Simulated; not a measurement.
# TaRu(100) (Pm-3m bulk, slab 9 Å thick): simulated STM, part 2 of 2

Aim: relax TaRu(100) (Pm-3m bulk, slab 9 Å thick), then simulate its STM images at several biases.

DFT LDA, scalar-relativistic, plane waves, PAW. Earlier steps stand in the parts before.

### Step 4. Simulated images

Simulated STM (Tersoff–Hamann, s-wave tip, no tip–sample forces).

Images at several biases, each described by its contrast.

```
   bias  set point (e/Å³)  corrugation  brightest over
−2.00 V        7.1 × 10⁻⁴        11 pm    top Ru atoms
−1.00 V        5.0 × 10⁻⁴        13 pm    top Ru atoms
−0.50 V        4.5 × 10⁻⁴        17 pm    top Ru atoms
−0.25 V        2.7 × 10⁻⁴        17 pm    top Ru atoms
+0.25 V        4.3 × 10⁻⁴        22 pm    top Ru atoms
+0.50 V        9.2 × 10⁻⁴        25 pm    top Ru atoms
+1.00 V        1.6 × 10⁻³        32 pm    top Ru atoms
+1.50 V        2.0 × 10⁻³        33 pm    top Ru atoms
```

The slab has states at the Fermi level, though not all of them need reach the top face. Its work function (top face) is 4.40 eV.

Constant-current image at a set point of 9.9 × 10⁻⁵ e/Å³, bias −0.25 V (filled states), over one surface cell. Columns run along a, rows up along b; exposed atoms at Ru (0.00, 0.00), Ta (0.50, 0.50).

Ten even steps from ' ' (0.00 pm) to '@' (9.75 pm):
```
@@@@@@%%##**++======++**##%%@@@@
@@@@%%##**++====--====++**##%%@@
%%%%##**++==----------==++**##%%
####**++==----::::::----==++**##
****++==----::......::----==++**
++++==----::..      ..::----==++
======--::..          ..::--====
====----::..          ..::----==
======--::..          ..::--====
++++==----::..      ..::----==++
****++==----::......::----==++**
####**++==----::::::----==++**##
%%%%##**++==----------==++**##%%
@@@@%%##**++====--====++**##%%@@
@@@@@@%%##**++======++**##%%@@@@
@@@@@@%%##**++======++**##%%@@@@
```

The brightest spots lie over the top Ru atoms; the darkest points are over the Ta atoms about 1.2 Å below the slab's top atoms. The corrugation is 10 pm at a mean tip height of 3.5 Å. So weak a contrast depends on the k-mesh and on the tip.

Constant-current image at a set point of 1.1 × 10⁻³ e/Å³, bias +0.25 V (empty states), over one surface cell. Columns run along a, rows up along b; exposed atoms at Ru (0.00, 0.00), Ta (0.50, 0.50).

Ten even steps from ' ' (0.00 pm) to '@' (35.68 pm):
```
@@@@@@%%##**++======++**##%%@@@@
@@@@%%##**++==------==++**##%%@@
%%%%####**++==------==++**####%%
####****++==--::::::--==++****##
****++++==--::......::--==++++**
++++====--::..      ..::--====++
====----::..          ..::----==
====----::..          ..::----==
====----::..          ..::----==
++++====--::..      ..::--====++
****++++==--::......::--==++++**
####****++==--::::::--==++****##
%%%%####**++==------==++**####%%
@@@@%%##**++==------==++**##%%@@
@@@@@@%%##**++======++**##%%@@@@
@@@@@@%%##**++======++**##%%@@@@
```

The brightest spots lie over the top Ru atoms; the darkest points are over the Ta atoms about 1.2 Å below the slab's top atoms. The corrugation is 36 pm at a mean tip height of 2.5 Å.

### Step 5. More from the same densities

Decay of the current with height.

Near 4 Å the plane average falls as exp(−2.10 z/Å), a factor of 8.2 per ångström, which gives an apparent barrier of 4.2 eV (0.952 eV Å² times the slope squared). The vacuum level lies 4.40 eV above zero bias. 

Shares of each window's states by atomic plane (%), top plane first:

```csv
window (eV),states,1 Ru,2 Ta,3 Ru,4 Ta,5 Ru,6 Ta,7 Ru
-2 to -1,8.91,26,8,12,5,9,6,33
-1 to -0.5,1.91,16,5,8,4,9,7,51
-0.5 to -0.25,0.99,13,4,15,8,14,8,40
-0.25 to +0,1.26,17,5,12,10,25,8,23
+0 to +0.25,2.39,14,6,15,10,19,10,26
+0.25 to +0.5,2.76,15,9,18,13,17,10,18
+0.5 to +1,4.49,17,13,17,14,16,10,13
+1 to +1.5,4.59,11,11,13,14,17,17,16
```

### Step 6. What came out

What follows sums up all 2 parts.

| quantity | value |
| --- | --- |
| work function, top face | 4.40 eV |
| gap of the slab on its mesh | none (metal) |
| corrugation at −0.25 V, tip 3.5 Å up | 10 pm |
| corrugation at +0.25 V, tip 2.5 Å up | 36 pm |

**Reading.** At −0.25 V the brightest spots lie over the top Ru atoms; the darkest points are over the Ta atoms about 1.2 Å below the slab's top atoms. At +0.25 V the brightest spots lie over the top Ru atoms; the darkest points are over the Ta atoms about 1.2 Å below the slab's top atoms. A real tip's own states and forces would change the contrast.

Of two timed runs behind this (inputs of 7 atoms), the shorter took 2.7 min of wall time and the longer 4.2 min, on one thread of Arm Neoverse V1. Of these: LDA relaxation, 2.7 min. Launch command: `dft run input.yaml --threads 1 --pin off --max-ram 2211MiB --backend cpu --events-out ev --progress --plain --runs-dir out`. The hosts were shared with other jobs. The program was a development build.
